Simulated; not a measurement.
# F on a Ge(100) slab cut from the Fd-3m phase: a line through an energy map

Aim: follow the energy of F on a Ge(100) slab cut from the Fd-3m phase (4 atoms of substrate and one adsorbate in a 1 × 1 cell) along one coordinate, position of F5 along the second surface vector, from above Ge4, with the other held at position of F5 along the first surface vector, from above Ge4 = 0.250.

Program: an electronic-structure code. Level of theory: DFT PBE+D3(BJ), scalar-relativistic, plane waves, PAW. These are calculated values, not measurements.

4 further runs of the same task are left out: 4 set aside as unsound or not needed.

## Step 1: The system as given

It takes space group Pm (No. 6, monoclinic). The conventional cell has a = 4.030 Å, b = 4.030 Å, c = 21.742 Å, α = 90.00°, β = 90.00°, γ = 90.00°. Ge (site symmetry m) has 2 Ge at 2.47 Å as nearest neighbours. Ge (site symmetry m) is surrounded by 4 Ge at 2.47 to 2.51 Å. Around Ge (site symmetry m) lie 2 Ge at 2.47 Å and 1 F at 2.70 Å. F (site symmetry m) has 1 Ge at 2.70 Å as nearest neighbours.

Structure file:

```cif
data_structure
_symmetry_space_group_name_H-M 'Pm'
_symmetry_Int_Tables_number 6
_cell_length_a 4.0304
_cell_length_b 4.0304
_cell_length_c 21.7417
_cell_angle_alpha 90.000
_cell_angle_beta 90.000
_cell_angle_gamma 90.000
_cell_volume 353.17
loop_
_atom_site_label
_atom_site_type_symbol
_atom_site_symmetry_multiplicity
_atom_site_Wyckoff_symbol
_atom_site_fract_x
_atom_site_fract_y
_atom_site_fract_z
_atom_site_occupancy
Ge1 Ge 1 b 0.00000 0.50000 0.18398 1
Ge2 Ge 1 a 0.00000 0.00000 0.24952 1
Ge3 Ge 1 a 0.50000 0.00000 0.31819 1
Ge4 Ge 1 b 0.50000 0.50000 0.38367 1
F1 F 1 b 0.75000 0.50000 0.49866 1
```

This is the geometry of the first run shown, built on a cell relaxed beforehand with the same method.

## Step 2: What is varied

Atoms count from 1 in the order of the input.

F is moved over the surface cell at a fixed height above a rigid substrate; the origin of the map has the adsorbate above Ge4; the height is held at 2.50 Å.

First coordinate, position of F5 along the first surface vector, from above Ge4: 8 values from 0.000 to 0.875, periodic. Second coordinate, position of F5 along the second surface vector, from above Ge4: 8 values from 0.000 to 0.875, periodic.

Nothing else is relaxed. Points are written as (first, second).

The two vectors of the plane (Å): (4.030, 0.000, 0.000); (0.000, 4.030, 0.000).

## Step 3: Point (2/8, 0/8) of the map's two axes

A dipole layer in the vacuum cancels the field that periodic copies would set up if the slab's two faces differ.

Contents of input.yaml:

```yaml
crystal:
  lattice:
    - [4.0303587917, 0.0, 0.0]
    - [0.0, 4.0303587917, 0.0]
    - [0.0, 0.0, 21.7416627734]
  atoms:
    - { symbol: Ge, position: [0.0, 0.5, 0.1839785688] }
    - { symbol: Ge, position: [0.0, 0.0, 0.2495184969] }
    - { symbol: Ge, position: [0.5, 0.0, 0.3181867399] }
    - { symbol: Ge, position: [0.5, 0.5, 0.3836717946] }
    - { symbol: F, position: [0.75, 0.5, 0.4986584001] }
basis:
  ecutwfc: 420
kpoints:
  mp_grid: { grid: [7, 7, 1] }
hamiltonian:
  xc: pbe
  pseudopotentials: { kind: paw, paw: { folder: soft_1 } }
  dispersion: d3bj
scf:
  occupations: { method: gaussian, width: 0.1 }
output:
  forces: true
  eigenvalues: true
efield:
  axis: 3
  dipole_correction: true
  ramp_width: 0.04
```

Launch:

```bash
> dft run input.yaml --threads 1 --pin off --max-ram 3072MiB --backend cpu --events-out ev --progress --plain --runs-dir out
```

The log of the run, cut to the lines that bear on the results:

```text
Warning: RAYON_NUM_THREADS=1 ignored (pool sized by the plan → 1); use --threads N
[...]
Pseudopotentials: kind: paw
Pseudopotential: Ge, paw, valence charge 14, recommended cutoff 420 eV (normal), <dir>
Pseudopotential: F, paw, valence charge 7, recommended cutoff 420 eV (normal), <dir>
Functional definition: PBE
[...]
Crystal: 5 atoms, lattice volume = 353.167 Å³
Basis set: ecut = 420 eV, 6937 PW (Γ), exchange–correlation on 54×54×300 points (8 copies of the dense FFT grid, shifted against one another)
Bands: 38, of which v1, the nominal top of the filled ones, is band 32 counted from 1 (31 counted from 0)
Symmetry: 2 space group operations
Space group: Pm (ITA 6), of the structure as read, at distance tolerance 7.1e-5 Å
k-points: 16 of 49 (time reversal used)
[...]
SCF iter   1: F=—  HF=-17987.603638 eV  |F-HF|=—  |Δ(HF+E_count)|=         —  Δρ=4.15e-2  dr2=1.34e1  ethr=3.10e-3  p=0.000 e·Å  D=2.40e-7 V/Å  ΔV_dip=-0.00 eV  dr2_dipole=3.78e0  V_vac-E_F(+/−)=6.08/6.08 eV  ⟨swp⟩=7.1  Hψ=2633  notcnv=0
[...]
SCF iter  18: F=-17984.350651 eV  HF=-17984.350651 eV  |F-HF|=3.72e-9  |Δ(HF+E_count)|=   3.00e-8  Δρ=1.89e-6  dr2=2.73e-8  ethr=1.59e-10  p=-0.453 e·Å  D=-2.32e-1 V/Å  ΔV_dip=5.05 eV  dr2_dipole=6.07e-10  V_vac-E_F(+/−)=9.94/4.90 eV  ⟨swp⟩=12.4  Hψ=3379  notcnv=0
[...]
SCF converged after 18 iterations
Free energy (F): -17984.350651 eV
[...]
E sigma→0 (E₀):  -17984.344274 eV
Entropy (-TS):   -0.012753 eV (-2.551 meV/atom)
Fermi energy:    -3.193918 eV
Dipole field:    D = -0.232122 V/Å  (p = -0.453039 e·Å, saw-weighted, corrected)
Work function:   Φ+ = 9.9422 eV   Φ− = 4.8955 eV
Levels:          The Fermi level and band energies are counted from a zero that moves with the ramp; work functions are not
[...]
--- Forces (eV/Å), atoms counted from 1 ---
  atom   1  Ge    -0.05405566     0.00000000    -0.19221432
  atom   2  Ge     0.13067463     0.00000000     0.23638216
  atom   3  Ge     0.00034802     0.00000000     0.15812318
  atom   4  Ge     0.52580666     0.00000000     2.29515131
  atom   5  F     -0.60277331     0.00000000    -2.49743220
[...]
--- Band table (eV; the first three rows and the last of 16) ---
[...]
```

It took 13 s on 1 thread of Intel Xeon Platinum 8559C (Emerald Rapids), shared host; peak memory 0.55 GiB.

From the log: work function 9.94 eV (top face), 4.90 eV (bottom face); dipole along +c -0.453 e·Å per cell.

## Step 4: The run at (2/8, 1/8) of the map's two axes

input.yaml: that of step 3 with these lines changed.

```diff
@@ -10,3 +10,3 @@
     - { symbol: Ge, position: [0.5, 0.5, 0.3836717946] }
-    - { symbol: F, position: [0.75, 0.5, 0.4986584001] }
+    - { symbol: F, position: [0.75, 0.625, 0.4986584001] }
 basis:
@@ -24,2 +24,6 @@
   eigenvalues: true
+  write_density: true
+  write_potential: true
+  elf: true
+  volumetric_format: npy
 efield:
```

Launch:

```bash
> dft run input.yaml --threads 1 --pin off --max-ram 3072MiB --backend cpu --events-out ev --progress --plain --runs-dir out
```

The log of the run, cut to the lines that bear on the results:

```text
Warning: RAYON_NUM_THREADS=1 ignored (pool sized by the plan → 1); use --threads N
[...]
[... 4 set-up lines as earlier in the session ...]
[...]
Crystal: 5 atoms, lattice volume = 353.167 Å³
Basis set: ecut = 420 eV, 6937 PW (Γ), exchange–correlation on 54×54×300 points (8 copies of the dense FFT grid, shifted against one another)
Bands: 38, of which v1, the nominal top of the filled ones, is band 32 counted from 1 (31 counted from 0)
Symmetry: 1 space group operations
Space group: P1 (ITA 1), of the structure as read, at distance tolerance 7.1e-5 Å
k-points: 25 of 49 (time reversal used)
[...]
SCF iter   1: F=—  HF=-17987.595391 eV  |F-HF|=—  |Δ(HF+E_count)|=         —  Δρ=4.18e-2  dr2=1.38e1  ethr=3.10e-3  p=0.000 e·Å  D=2.40e-7 V/Å  ΔV_dip=-0.00 eV  dr2_dipole=3.96e0  V_vac-E_F(+/−)=6.10/6.10 eV  ⟨swp⟩=7.2  Hψ=4201  notcnv=0
[...]
WARN: The output density's exchange-correlation potential varies sharply where the density is thin. Do not read a vacuum level from v_tot or v_xc, or from such a field of the output density. On a cell that repeats whose density bears no net charge and no dipole along the vacuum's axis use [...]
SCF converged after 19 iterations
Free energy (F): -17984.247618 eV
[...]
E sigma→0 (E₀):  -17984.240649 eV
Entropy (-TS):   -0.013939 eV (-2.788 meV/atom)
Fermi energy:    -3.209417 eV
Dipole field:    D = -0.234074 V/Å  (p = -0.456848 e·Å, saw-weighted, corrected)
Work function:   Φ+ = 9.9798 eV   Φ− = 4.8906 eV
Levels:          The Fermi level and band energies are counted from a zero that moves with the ramp; work functions are not
[...]
--- Forces (eV/Å), atoms counted from 1 ---
  atom   1  Ge    -0.04860309     0.02619452    -0.18098423
  atom   2  Ge     0.12002836     0.03731753     0.23090055
  atom   3  Ge     0.00573149    -0.11865423     0.14024498
  atom   4  Ge     0.46701399     0.44283420     2.13894861
  atom   5  F     -0.54417980    -0.38768629    -2.32912108
[...]
--- Band table (eV; the first three rows and the last of 25) ---
[...]
```

It took 27 s on 1 thread of Intel Xeon Platinum 8559C (Emerald Rapids), shared host; peak memory 0.61 GiB.

From the log: work function 9.98 eV (top face), 4.89 eV (bottom face); dipole along +c -0.457 e·Å per cell.

Density in a lattice plane of the grid's cell (edges 4.03 and 21.74 Å, at 0.000 of the third edge), which holds Ge.

Values in e/Å³, 12 rows by 6 columns:
```
 0.00  0.00  0.00  0.00  0.00  0.00
 0.00  0.00  0.00  0.00  0.00  0.00
 0.00  0.00  0.00  0.00  0.00  0.00
 0.00  0.00  0.00  0.00  0.00  0.00
 0.00  0.00  0.00  0.00  0.00  0.00
 0.01  0.00  0.00  0.01  0.02  0.02
 0.00  0.01  0.02  0.03  0.02  0.01
 0.07  0.14  0.83 17.40  0.83  0.14
45.80  1.63  0.20  0.11  0.20  1.63
 0.06  0.04  0.02  0.01  0.02  0.04
 0.00  0.00  0.00  0.00  0.00  0.00
 0.00  0.00  0.00  0.00  0.00  0.00
```
Columns run along the first of these edges and rows up along the second, over one cell in 6 and 12 even steps from the bottom left corner. Atoms in the plane (fractional): Ge at (0.00, 0.25), Ge at (0.50, 0.32).

ELF in the same plane.

Values, 12 rows by 6 columns:
```
0.00 0.00 0.00 0.00 0.00 0.00
0.00 0.00 0.00 0.00 0.00 0.00
0.00 0.00 0.00 0.00 0.00 0.00
0.00 0.00 0.00 0.00 0.00 0.00
0.00 0.00 0.00 0.00 0.00 0.00
0.03 0.00 0.00 0.02 0.10 0.09
0.00 0.01 0.04 0.05 0.03 0.01
0.15 0.44 0.42 0.19 0.42 0.43
0.77 0.36 0.50 0.27 0.50 0.36
0.12 0.09 0.04 0.02 0.03 0.08
0.01 0.00 0.00 0.00 0.00 0.00
0.00 0.00 0.00 0.00 0.00 0.00
```
Columns run along the first of these edges and rows up along the second, over one cell in 6 and 12 even steps from the bottom left corner. Atoms in the plane (fractional): Ge at (0.00, 0.25), Ge at (0.50, 0.32).

Both are smooth fields of the valence electrons: close to the nuclei they are not physical.

The highest ELF values outside the cores: 0.87 beside Ge, off the lines to its neighbours, 1.4 Å from Ge; 0.85 beside F, off the lines to its neighbours, 0.6 Å from F; 0.75 on the Ge–Ge line, 1.2 Å from Ge.

## Step 5: The run at (2/8, 2/8) of the map's two axes

input.yaml: that of step 4 with these lines changed.

```diff
@@ -10,3 +10,3 @@
     - { symbol: Ge, position: [0.5, 0.5, 0.3836717946] }
-    - { symbol: F, position: [0.75, 0.625, 0.4986584001] }
+    - { symbol: F, position: [0.75, 0.75, 0.4986584001] }
 basis:
@@ -24,6 +24,2 @@
   eigenvalues: true
-  write_density: true
-  write_potential: true
-  elf: true
-  volumetric_format: npy
 efield:
```

Launch:

```bash
> dft run input.yaml --threads 1 --pin off --max-ram 3072MiB --backend cpu --events-out ev --progress --plain --runs-dir out
```

The log of the run, cut to the lines that bear on the results:

```text
Warning: RAYON_NUM_THREADS=1 ignored (pool sized by the plan → 1); use --threads N
[...]
[... 4 set-up lines as earlier in the session ...]
[...]
Crystal: 5 atoms, lattice volume = 353.167 Å³
Basis set: ecut = 420 eV, 6937 PW (Γ), exchange–correlation on 54×54×300 points (8 copies of the dense FFT grid, shifted against one another)
Bands: 38, of which v1, the nominal top of the filled ones, is band 32 counted from 1 (31 counted from 0)
[... 2 set-up lines as earlier in the session ...]
k-points: 25 of 49 (time reversal used)
[...]
SCF iter  21: F=-17983.999408 eV  HF=-17983.999408 eV  |F-HF|=1.92e-8  |Δ(HF+E_count)|=   2.10e-8  Δρ=2.11e-6  dr2=1.96e-8  ethr=1.59e-10  p=-0.465 e·Å  D=-2.38e-1 V/Å  ΔV_dip=5.18 eV  dr2_dipole=4.64e-9  V_vac-E_F(+/−)=10.06/4.88 eV  ⟨swp⟩=11.3  Hψ=4732  notcnv=0
[...]
SCF converged after 21 iterations
Free energy (F): -17983.999408 eV
[...]
E sigma→0 (E₀):  -17983.989917 eV
Entropy (-TS):   -0.018983 eV (-3.797 meV/atom)
Fermi energy:    -3.241170 eV
Dipole field:    D = -0.238205 V/Å  (p = -0.464910 e·Å, saw-weighted, corrected)
Work function:   Φ+ = 10.0561 eV   Φ− = 4.8771 eV
Levels:          The Fermi level and band energies are counted from a zero that moves with the ramp; work functions are not
[...]
--- Forces (eV/Å), atoms counted from 1 ---
  atom   1  Ge    -0.03375110     0.04186356    -0.15460867
  atom   2  Ge     0.09067780     0.05597876     0.21304055
  atom   3  Ge     0.02211106    -0.17567042     0.09827776
  atom   4  Ge     0.32181284     0.62349827     1.74473429
  atom   5  F     -0.40085382    -0.54566824    -1.90142308
[...]
--- Band table (eV; the first three rows and the last of 25) ---
[...]
```

It took 21 s on 1 thread of Intel Xeon Platinum 8559C (Emerald Rapids), shared host; peak memory 0.62 GiB.

Read from this run: work function 10.06 eV (top face), 4.88 eV (bottom face); dipole along +c -0.465 e·Å per cell.

## Step 6: Point (2/8, 3/8) of the map's two axes

input.yaml: that of step 5 with these lines changed.

```diff
@@ -10,3 +10,3 @@
     - { symbol: Ge, position: [0.5, 0.5, 0.3836717946] }
-    - { symbol: F, position: [0.75, 0.75, 0.4986584001] }
+    - { symbol: F, position: [0.75, 0.875, 0.4986584001] }
 basis:
```

Launch:

```bash
> dft run input.yaml --threads 1 --pin off --max-ram 3072MiB --backend cpu --events-out ev --progress --plain --runs-dir out
```

The log of the run, cut to the lines that bear on the results:

```text
Warning: RAYON_NUM_THREADS=1 ignored (pool sized by the plan → 1); use --threads N
[...]
[... 4 set-up lines as earlier in the session ...]
[...]
Crystal: 5 atoms, lattice volume = 353.167 Å³
Basis set: ecut = 420 eV, 6937 PW (Γ), exchange–correlation on 54×54×300 points (8 copies of the dense FFT grid, shifted against one another)
Bands: 38, of which v1, the nominal top of the filled ones, is band 32 counted from 1 (31 counted from 0)
[... 2 set-up lines as earlier in the session ...]
k-points: 25 of 49 (time reversal used)
[...]
SCF iter  21: F=-17983.754372 eV  HF=-17983.754372 eV  |F-HF|=1.29e-8  |Δ(HF+E_count)|=   1.28e-8  Δρ=2.18e-6  dr2=4.82e-9  ethr=1.59e-10  p=-0.472 e·Å  D=-2.42e-1 V/Å  ΔV_dip=5.25 eV  dr2_dipole=7.78e-11  V_vac-E_F(+/−)=10.12/4.87 eV  ⟨swp⟩=11.2  Hψ=4497  notcnv=0
[...]
SCF converged after 21 iterations
Free energy (F): -17983.754372 eV
[...]
E sigma→0 (E₀):  -17983.740075 eV
Entropy (-TS):   -0.028596 eV (-5.719 meV/atom)
Fermi energy:    -3.272875 eV
Dipole field:    D = -0.241705 V/Å  (p = -0.471741 e·Å, saw-weighted, corrected)
Work function:   Φ+ = 10.1232 eV   Φ− = 4.8681 eV
Levels:          The Fermi level and band energies are counted from a zero that moves with the ramp; work functions are not
[...]
--- Forces (eV/Å), atoms counted from 1 ---
  atom   1  Ge    -0.02082261     0.03263342    -0.12934029
  atom   2  Ge     0.06269569     0.04114426     0.18922317
  atom   3  Ge     0.03432714    -0.12851211     0.05115712
  atom   4  Ge     0.18512417     0.43011909     1.33704051
  atom   5  F     -0.26132246    -0.37539195    -1.44808581
[...]
--- Band table (eV; the first three rows and the last of 25) ---
[...]
```

Wall time 20 s (1 thread of Intel Xeon Platinum 8559C (Emerald Rapids), shared host); peak memory 0.63 GiB.

Read from this run: work function 10.12 eV (top face), 4.87 eV (bottom face); dipole along +c -0.472 e·Å per cell.

## Step 7: The run at (2/8, 4/8) of the map's two axes

input.yaml: that of step 6 with these lines changed.

```diff
@@ -10,3 +10,3 @@
     - { symbol: Ge, position: [0.5, 0.5, 0.3836717946] }
-    - { symbol: F, position: [0.75, 0.875, 0.4986584001] }
+    - { symbol: F, position: [0.75, 1.0, 0.4986584001] }
 basis:
```

Launch:

```bash
> dft run input.yaml --threads 1 --pin off --max-ram 3072MiB --backend cpu --events-out ev --progress --plain --runs-dir out
```

The log of the run, cut to the lines that bear on the results:

```text
Warning: RAYON_NUM_THREADS=1 ignored (pool sized by the plan → 1); use --threads N
[...]
[... 4 set-up lines as earlier in the session ...]
[...]
Crystal: 5 atoms, lattice volume = 353.167 Å³
Basis set: ecut = 420 eV, 6937 PW (Γ), exchange–correlation on 54×54×300 points (8 copies of the dense FFT grid, shifted against one another)
Bands: 38, of which v1, the nominal top of the filled ones, is band 32 counted from 1 (31 counted from 0)
[... 2 set-up lines as earlier in the session ...]
k-points: 16 of 49 (time reversal used)
[...]
SCF iter  19: F=-17983.655887 eV  HF=-17983.655887 eV  |F-HF|=2.34e-8  |Δ(HF+E_count)|=   1.67e-8  Δρ=3.87e-6  dr2=1.42e-8  ethr=1.59e-10  p=-0.474 e·Å  D=-2.43e-1 V/Å  ΔV_dip=5.28 eV  dr2_dipole=4.45e-10  V_vac-E_F(+/−)=10.15/4.87 eV  ⟨swp⟩=12.1  Hψ=3044  notcnv=0
[...]
SCF converged after 19 iterations
Free energy (F): -17983.655887 eV
[...]
E sigma→0 (E₀):  -17983.639504 eV
Entropy (-TS):   -0.032765 eV (-6.553 meV/atom)
Fermi energy:    -3.287334 eV
Dipole field:    D = -0.242772 V/Å  (p = -0.473825 e·Å, saw-weighted, corrected)
Work function:   Φ+ = 10.1475 eV   Φ− = 4.8692 eV
Levels:          The Fermi level and band energies are counted from a zero that moves with the ramp; work functions are not
[...]
--- Forces (eV/Å), atoms counted from 1 ---
  atom   1  Ge    -0.01830624     0.00000000    -0.11879425
  atom   2  Ge     0.05491254     0.00000000     0.17938149
  atom   3  Ge     0.03407000     0.00000000     0.02876212
  atom   4  Ge     0.13639716     0.00000000     1.16716386
  atom   5  F     -0.20705439     0.00000000    -1.25653604
[...]
--- Band table (eV; the first three rows and the last of 16) ---
[...]
```

Run time: 13 s. Hardware: 1 thread of Intel Xeon Platinum 8559C (Emerald Rapids), shared host; peak memory 0.55 GiB.

Read from this run: work function 10.15 eV (top face), 4.87 eV (bottom face); dipole along +c -0.474 e·Å per cell.

## Step 8: The line in numbers

```
position of F5 along the second surface vector, from above Ge4  step  energy (eV)  slope (eV per unit fraction)  work function of the top face (eV)  dipole moment (e·Å)
                                                         0.000     3         0.00                          0.00                                9.94               −0.453
                                                         0.125     4         0.10                          1.56                                9.98               −0.457
                                                         0.250     5         0.35                          2.20                               10.06               −0.465
                                                         0.375     6         0.60                          1.51                               10.12               −0.472
                                                         0.500     7         0.69                          0.00                               10.15               −0.474
                                                         0.625     –         0.60                         −1.51                               10.12               −0.472
                                                         0.750     –         0.35                         −2.20                               10.06               −0.465
                                                         0.875     –         0.10                         −1.56                                9.98               −0.457
```

Energies count from the lowest point of the line. Rows without a step come from runs not printed here or follow by symmetry. Slopes come from the forces (and the stress, where the cell changes), not from differences of energies.

In words: The lowest point of the line is at 0.000. The highest point computed, at 0.500, lies 0.69 eV above the lowest. This is one cut through a surface in two coordinates; the map's lowest point lies off it. The host is rigid and the atom is kept to this plane, so wells and barriers of the map are not those of diffusion. Spin polarisation is off in the runs that give these values; a magnetic solution could lie lower.
